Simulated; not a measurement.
# Molecular dynamics of CeSi₃Pt

Input:

```yaml
accuracy: low
crystal:
  lattice:
    - [6.105138, 0.0, 0.0]
    - [0.0, 9.629286, 0.0]
    - [0.0, 0.0, 20.631422]
  atoms:
    - { symbol: Ce, position: [0.5, 0.8995312, 0.0484698] }
    - { symbol: Si, position: [0.74425873, 0.62902125, 0.1121345] }
    - { symbol: Si, position: [0.25574127, 0.62902125, 0.1121345] }
    - { symbol: Si, position: [0.0, 0.9997121, 0.0484698] }
    - { symbol: Pt, position: [0.0, 0.7492433, 0.0484698] }
    - { symbol: Ce, position: [0.0, 0.3995312, 0.0484698] }
    - { symbol: Si, position: [0.24425873, 0.12902125, 0.1121345] }
    - { symbol: Si, position: [0.75574127, 0.12902125, 0.1121345] }
    - { symbol: Si, position: [0.5, 0.4997121, 0.0484698] }
    - { symbol: Pt, position: [0.5, 0.2492433, 0.0484698] }
    - { symbol: Ce, position: [1.0, 0.8915836, 0.19060956] }
    - { symbol: Si, position: [0.25540463, 0.6241257, 0.26300178] }
    - { symbol: Si, position: [0.74459537, 0.6241257, 0.26300178] }
    - { symbol: Si, position: [0.5, 0.99350752, 0.1884227] }
    - { symbol: Pt, position: [0.5, 0.74097977, 0.18930467] }
    - { symbol: Ce, position: [0.5, 0.3915836, 0.19060956] }
    - { symbol: Si, position: [0.75540463, 0.1241257, 0.26300178] }
    - { symbol: Si, position: [0.24459537, 0.1241257, 0.26300178] }
    - { symbol: Si, position: [1.0, 0.49350752, 0.1884227] }
    - { symbol: Pt, position: [1.0, 0.24097977, 0.18930467] }
    - { symbol: Ce, position: [0.5, 0.90030472, 0.33369693] }
    - { symbol: Si, position: [0.69919654, 0.63745344, 0.40071255] }
    - { symbol: Si, position: [0.30080346, 0.63745344, 0.40071255] }
    - { symbol: Si, position: [1.0, 0.97681036, 0.33624013] }
    - { symbol: Pt, position: [1.0, 0.73464399, 0.33477194] }
    - { symbol: Ce, position: [1.0, 0.40030472, 0.33369693] }
    - { symbol: Si, position: [0.19919654, 0.13745344, 0.40071255] }
    - { symbol: Si, position: [0.80080346, 0.13745344, 0.40071255] }
    - { symbol: Si, position: [0.5, 0.47681036, 0.33624013] }
    - { symbol: Pt, position: [0.5, 0.23464399, 0.33477194] }
basis:
  ecutwfc: 420.0
kpoints:
  mp_grid: { grid: [3, 2, 1] }
hamiltonian:
  xc: pbe
scf:
  occupations: { method: fermi_dirac, width: 0.05 }
  lower_state_search: "off"
md:
  timestep: 3.0
  n_steps: 70
  ensemble: nvt_nose_hoover
  temperature: 500.0
  initial_velocities: maxwell_boltzmann
  seed: 91754
  nose_hoover: { tau: 100.0, chain_length: 5 }
  constraints: [{ sites: [0, 3, 4, 5, 8, 9] }]
```

Command:

```bash
$ dft run input.yaml --threads 4 --pin off --max-ram 10240MiB --backend cpu --events-out ev --progress --plain --runs-dir out
```

It starts from a relaxed structure.

Output, in part (step lines):

```
md step     0: t =     0.00 fs  T =   500.0 K  F+E_penalty+E_count = -126050.99611921 eV  E_kin = 1.551120 eV  conserved = -126049.44499922 eV  (15 SCF iters)
md step     1: t =     3.00 fs  T =   490.7 K  F+E_penalty+E_count = -126050.96708436 eV  E_kin = 1.522275 eV  conserved = -126049.44481547 eV  (12 SCF iters)
md step     2: t =     6.00 fs  T =   465.1 K  F+E_penalty+E_count = -126050.88707539 eV  E_kin = 1.442942 eV  conserved = -126049.44420554 eV  (12 SCF iters)
md step     3: t =     9.00 fs  T =   426.5 K  F+E_penalty+E_count = -126050.76609472 eV  E_kin = 1.323178 eV  conserved = -126049.44323065 eV  (11 SCF iters)
md step     4: t =    12.00 fs  T =   380.0 K  F+E_penalty+E_count = -126050.61989873 eV  E_kin = 1.178743 eV  conserved = -126049.44202011 eV  (11 SCF iters)
md step     5: t =    15.00 fs  T =   331.7 K  F+E_penalty+E_count = -126050.46784505 eV  E_kin = 1.028899 eV  conserved = -126049.44077335 eV  (6 SCF iters)
md step     6: t =    18.00 fs  T =   287.9 K  F+E_penalty+E_count = -126050.32968670 eV  E_kin = 0.893201 eV  conserved = -126049.43973367 eV  (4 SCF iters)
md step     7: t =    21.00 fs  T =   254.0 K  F+E_penalty+E_count = -126050.22181588 eV  E_kin = 0.787833 eV  conserved = -126049.43911833 eV  (5 SCF iters)
md step     8: t =    24.00 fs  T =   232.9 K  F+E_penalty+E_count = -126050.15395148 eV  E_kin = 0.722421 eV  conserved = -126049.43904153 eV  (4 SCF iters)
md step     9: t =    27.00 fs  T =   225.1 K  F+E_penalty+E_count = -126050.12739173 eV  E_kin = 0.698367 eV  conserved = -126049.43947194 eV  (5 SCF iters)
md step    10: t =    30.00 fs  T =   228.6 K  F+E_penalty+E_count = -126050.13546085 eV  E_kin = 0.709290 eV  conserved = -126049.44024927 eV  (10 SCF iters)
md step    11: t =    33.00 fs  T =   239.6 K  F+E_penalty+E_count = -126050.16587549 eV  E_kin = 0.743288 eV  conserved = -126049.44115576 eV  (6 SCF iters)
md step    12: t =    36.00 fs  T =   253.4 K  F+E_penalty+E_count = -126050.20404800 eV  E_kin = 0.786113 eV  conserved = -126049.44199065 eV  (5 SCF iters)
md step    13: t =    39.00 fs  T =   265.7 K  F+E_penalty+E_count = -126050.23621956 eV  E_kin = 0.824205 eV  conserved = -126049.44261430 eV  (4 SCF iters)
md step    14: t =    42.00 fs  T =   273.0 K  F+E_penalty+E_count = -126050.25172212 eV  E_kin = 0.846919 eV  conserved = -126049.44295770 eV  (5 SCF iters)
md step    15: t =    45.00 fs  T =   273.3 K  F+E_penalty+E_count = -126050.24420751 eV  E_kin = 0.847774 eV  conserved = -126049.44300538 eV  (4 SCF iters)
md step    16: t =    48.00 fs  T =   265.9 K  F+E_penalty+E_count = -126050.21202012 eV  E_kin = 0.824866 eV  conserved = -126049.44277727 eV  (4 SCF iters)
md step    17: t =    51.00 fs  T =   251.7 K  F+E_penalty+E_count = -126050.15796204 eV  E_kin = 0.780684 eV  conserved = -126049.44231940 eV  (5 SCF iters)
md step    18: t =    54.00 fs  T =   232.6 K  F+E_penalty+E_count = -126050.08860626 eV  E_kin = 0.721469 eV  conserved = -126049.44170151 eV  (4 SCF iters)
md step    19: t =    57.00 fs  T =   211.5 K  F+E_penalty+E_count = -126050.01320257 eV  E_kin = 0.656167 eV  conserved = -126049.44101716 eV  (5 SCF iters)
md step    20: t =    60.00 fs  T =   191.8 K  F+E_penalty+E_count = -126049.94219605 eV  E_kin = 0.595002 eV  conserved = -126049.44037735 eV  (10 SCF iters)
md step    21: t =    63.00 fs  T =   176.6 K  F+E_penalty+E_count = -126049.88546727 eV  E_kin = 0.547768 eV  conserved = -126049.43989428 eV  (6 SCF iters)
md step    22: t =    66.00 fs  T =   168.3 K  F+E_penalty+E_count = -126049.85056232 eV  E_kin = 0.522102 eV  conserved = -126049.43965571 eV  (5 SCF iters)
md step    23: t =    69.00 fs  T =   168.3 K  F+E_penalty+E_count = -126049.84129327 eV  E_kin = 0.522097 eV  conserved = -126049.43969980 eV  (4 SCF iters)
md step    24: t =    72.00 fs  T =   176.5 K  F+E_penalty+E_count = -126049.85707643 eV  E_kin = 0.547590 eV  conserved = -126049.44000320 eV  (5 SCF iters)
md step    25: t =    75.00 fs  T =   191.6 K  F+E_penalty+E_count = -126049.89319625 eV  E_kin = 0.594336 eV  conserved = -126049.44048795 eV  (4 SCF iters)
md step    26: t =    78.00 fs  T =   211.1 K  F+E_penalty+E_count = -126049.94191814 eV  E_kin = 0.654995 eV  conserved = -126049.44104539 eV  (5 SCF iters)
md step    27: t =    81.00 fs  T =   232.3 K  F+E_penalty+E_count = -126049.99414027 eV  E_kin = 0.720674 eV  conserved = -126049.44156291 eV  (5 SCF iters)
md step    28: t =    84.00 fs  T =   252.3 K  F+E_penalty+E_count = -126050.04115303 eV  E_kin = 0.782631 eV  conserved = -126049.44194986 eV  (4 SCF iters)
md step    29: t =    87.00 fs  T =   268.8 K  F+E_penalty+E_count = -126050.07609725 eV  E_kin = 0.833738 eV  conserved = -126049.44215581 eV  (5 SCF iters)
md step    30: t =    90.00 fs  T =   280.3 K  F+E_penalty+E_count = -126050.09484025 eV  E_kin = 0.869415 eV  conserved = -126049.44217555 eV  (10 SCF iters)
md step    31: t =    93.00 fs  T =   286.2 K  F+E_penalty+E_count = -126050.09616048 eV  E_kin = 0.887911 eV  conserved = -126049.44204514 eV  (6 SCF iters)
md step    32: t =    96.00 fs  T =   286.9 K  F+E_penalty+E_count = -126050.08131659 eV  E_kin = 0.889976 eV  conserved = -126049.44182172 eV  (5 SCF iters)
md step    33: t =    99.00 fs  T =   283.1 K  F+E_penalty+E_count = -126050.05325173 eV  E_kin = 0.878147 eV  conserved = -126049.44155811 eV  (5 SCF iters)
md step    34: t =   102.00 fs  T =   275.9 K  F+E_penalty+E_count = -126050.01580264 eV  E_kin = 0.856003 eV  conserved = -126049.44128075 eV  (5 SCF iters)
md step    35: t =   105.00 fs  T =   266.8 K  F+E_penalty+E_count = -126049.97326373 eV  E_kin = 0.827744 eV  conserved = -126049.44097976 eV  (4 SCF iters)
md step    36: t =   108.00 fs  T =   257.3 K  F+E_penalty+E_count = -126049.93042925 eV  E_kin = 0.798195 eV  conserved = -126049.44062928 eV  (5 SCF iters)
md step    37: t =   111.00 fs  T =   249.2 K  F+E_penalty+E_count = -126049.89285321 eV  E_kin = 0.773022 eV  conserved = -126049.44022769 eV  (4 SCF iters)
md step    38: t =   114.00 fs  T =   244.5 K  F+E_penalty+E_count = -126049.86674862 eV  E_kin = 0.758574 eV  conserved = -126049.43983396 eV  (5 SCF iters)
md step    39: t =   117.00 fs  T =   245.3 K  F+E_penalty+E_count = -126049.85800350 eV  E_kin = 0.760888 eV  conserved = -126049.43956837 eV  (5 SCF iters)
md step    40: t =   120.00 fs  T =   252.7 K  F+E_penalty+E_count = -126049.87034950 eV  E_kin = 0.783877 eV  conserved = -126049.43955810 eV  (10 SCF iters)
md step    41: t =   123.00 fs  T =   266.7 K  F+E_penalty+E_count = -126049.90348454 eV  E_kin = 0.827487 eV  conserved = -126049.43985704 eV  (6 SCF iters)
md step    42: t =   126.00 fs  T =   285.9 K  F+E_penalty+E_count = -126049.95229470 eV  E_kin = 0.886906 eV  conserved = -126049.44039888 eV  (5 SCF iters)
md step    43: t =   129.00 fs  T =   307.4 K  F+E_penalty+E_count = -126050.00784325 eV  E_kin = 0.953483 eV  conserved = -126049.44102150 eV  (5 SCF iters)
md step    44: t =   132.00 fs  T =   327.9 K  F+E_penalty+E_count = -126050.05980372 eV  E_kin = 1.017070 eV  conserved = -126049.44154066 eV  (5 SCF iters)
md step    45: t =   135.00 fs  T =   344.5 K  F+E_penalty+E_count = -126050.09930969 eV  E_kin = 1.068828 eV  conserved = -126049.44181591 eV  (4 SCF iters)
md step    46: t =   138.00 fs  T =   355.7 K  F+E_penalty+E_count = -126050.12120712 eV  E_kin = 1.103490 eV  conserved = -126049.44178153 eV  (6 SCF iters)
md step    47: t =   141.00 fs  T =   361.2 K  F+E_penalty+E_count = -126050.12516459 eV  E_kin = 1.120533 eV  conserved = -126049.44145049 eV  (5 SCF iters)
md step    48: t =   144.00 fs  T =   362.3 K  F+E_penalty+E_count = -126050.11552972 eV  E_kin = 1.124089 eV  conserved = -126049.44090960 eV  (4 SCF iters)
md step    49: t =   147.00 fs  T =   361.6 K  F+E_penalty+E_count = -126050.10001030 eV  E_kin = 1.121673 eV  conserved = -126049.44030573 eV  (5 SCF iters)
md step    50: t =   150.00 fs  T =   361.7 K  F+E_penalty+E_count = -126050.08738553 eV  E_kin = 1.121931 eV  conserved = -126049.43981642 eV  (10 SCF iters)
md step    51: t =   153.00 fs  T =   364.9 K  F+E_penalty+E_count = -126050.08472544 eV  E_kin = 1.131893 eV  conserved = -126049.43960118 eV  (6 SCF iters)
md step    52: t =   156.00 fs  T =   372.2 K  F+E_penalty+E_count = -126050.09494830 eV  E_kin = 1.154553 eV  conserved = -126049.43973553 eV  (5 SCF iters)
md step    53: t =   159.00 fs  T =   382.8 K  F+E_penalty+E_count = -126050.11564939 eV  E_kin = 1.187690 eV  conserved = -126049.44017347 eV  (5 SCF iters)
md step    54: t =   162.00 fs  T =   394.7 K  F+E_penalty+E_count = -126050.13973676 eV  E_kin = 1.224424 eV  conserved = -126049.44076592 eV  (5 SCF iters)
md step    55: t =   165.00 fs  T =   404.7 K  F+E_penalty+E_count = -126050.15766027 eV  E_kin = 1.255365 eV  conserved = -126049.44131828 eV  (4 SCF iters)
md step    56: t =   168.00 fs  T =   409.9 K  F+E_penalty+E_count = -126050.16038878 eV  E_kin = 1.271524 eV  conserved = -126049.44165730 eV  (5 SCF iters)
md step    57: t =   171.00 fs  T =   408.4 K  F+E_penalty+E_count = -126050.14212225 eV  E_kin = 1.267009 eV  conserved = -126049.44167925 eV  (5 SCF iters)
md step    58: t =   174.00 fs  T =   399.9 K  F+E_penalty+E_count = -126050.10197375 eV  E_kin = 1.240738 eV  conserved = -126049.44137124 eV  (4 SCF iters)
md step    59: t =   177.00 fs  T =   385.8 K  F+E_penalty+E_count = -126050.04425547 eV  E_kin = 1.196786 eV  conserved = -126049.44080779 eV  (5 SCF iters)
md step    60: t =   180.00 fs  T =   368.6 K  F+E_penalty+E_count = -126049.97737190 eV  E_kin = 1.143332 eV  conserved = -126049.44013051 eV  (10 SCF iters)
md step    61: t =   183.00 fs  T =   351.5 K  F+E_penalty+E_count = -126049.91162784 eV  E_kin = 1.090519 eV  conserved = -126049.43951491 eV  (6 SCF iters)
md step    62: t =   186.00 fs  T =   337.8 K  F+E_penalty+E_count = -126049.85651279 eV  E_kin = 1.047786 eV  conserved = -126049.43912062 eV  (5 SCF iters)
md step    63: t =   189.00 fs  T =   329.2 K  F+E_penalty+E_count = -126049.81820007 eV  E_kin = 1.021388 eV  conserved = -126049.43904090 eV  (5 SCF iters)
md step    64: t =   192.00 fs  T =   326.5 K  F+E_penalty+E_count = -126049.79801435 eV  E_kin = 1.012860 eV  conserved = -126049.43927165 eV  (5 SCF iters)
md step    65: t =   195.00 fs  T =   328.4 K  F+E_penalty+E_count = -126049.79238585 eV  E_kin = 1.018919 eV  conserved = -126049.43970928 eV  (5 SCF iters)
md step    66: t =   198.00 fs  T =   332.9 K  F+E_penalty+E_count = -126049.79432709 eV  E_kin = 1.032855 eV  conserved = -126049.44018930 eV  (4 SCF iters)
md step    67: t =   201.00 fs  T =   337.5 K  F+E_penalty+E_count = -126049.79588415 eV  E_kin = 1.046901 eV  conserved = -126049.44054901 eV  (4 SCF iters)
md step    68: t =   204.00 fs  T =   340.0 K  F+E_penalty+E_count = -126049.79063140 eV  E_kin = 1.054668 eV  conserved = -126049.44068447 eV  (4 SCF iters)
md step    69: t =   207.00 fs  T =   339.4 K  F+E_penalty+E_count = -126049.77533564 eV  E_kin = 1.052816 eV  conserved = -126049.44057687 eV  (5 SCF iters)
md step    70: t =   210.00 fs  T =   335.7 K  F+E_penalty+E_count = -126049.75037686 eV  E_kin = 1.041535 eV  conserved = -126049.44028070 eV  (11 SCF iters)
```

The run went to its last step. The conserved energy stayed within 0.2 meV per atom of its start (net change 0.16 meV per atom), so the integration is sound. The mean temperature of the second half is 33 % below the set value. A run of 0.21 ps of so small a system gives no equilibrium averages. Limits of this set-up: coarse k mesh, thin slab, slab without dipole correction, magnetic elements without spin, low accuracy level.

Mean squared displacements from the first frame to the last: Ce 0.03 Å², Si 0.04 Å², Pt 0.02 Å².

Last frame:

```xyz
30
Lattice="6.1051 0.0000 0.0000 0.0000 9.6293 0.0000 0.0000 0.0000 20.6314" Properties=species:S:1:pos:R:3
Ce 3.053 8.662 1.000
Si 4.601 5.880 2.349
Si 1.600 6.038 2.294
Si 0.000 9.627 1.000
Pt 0.000 7.215 1.000
Ce 0.000 3.847 1.000
Si 1.435 1.264 2.443
Si 4.536 1.191 2.299
Si 3.053 4.812 1.000
Pt 3.053 2.400 1.000
Ce 5.991 8.450 3.866
Si 1.388 6.046 5.174
Si 4.633 5.887 5.417
Si 2.959 9.579 3.915
Pt 3.140 7.099 3.888
Ce 3.094 3.557 3.820
Si 4.619 1.005 5.351
Si 1.309 1.022 5.527
Si 6.250 4.575 3.891
Pt 6.036 2.215 3.882
Ce 3.079 8.572 6.813
Si 4.216 5.953 8.235
Si 1.844 5.941 8.088
Si 6.048 9.286 6.894
Pt 6.044 7.046 6.910
Ce 6.077 3.653 6.803
Si 1.165 1.113 8.120
Si 4.740 1.123 8.287
Si 2.988 4.443 6.671
Pt 3.070 2.003 6.796
```

The run took 14 min on 4 threads of Intel(R) Xeon(R) 6975P-C (Granite Rapids) (shared host), peak memory 4 GiB.
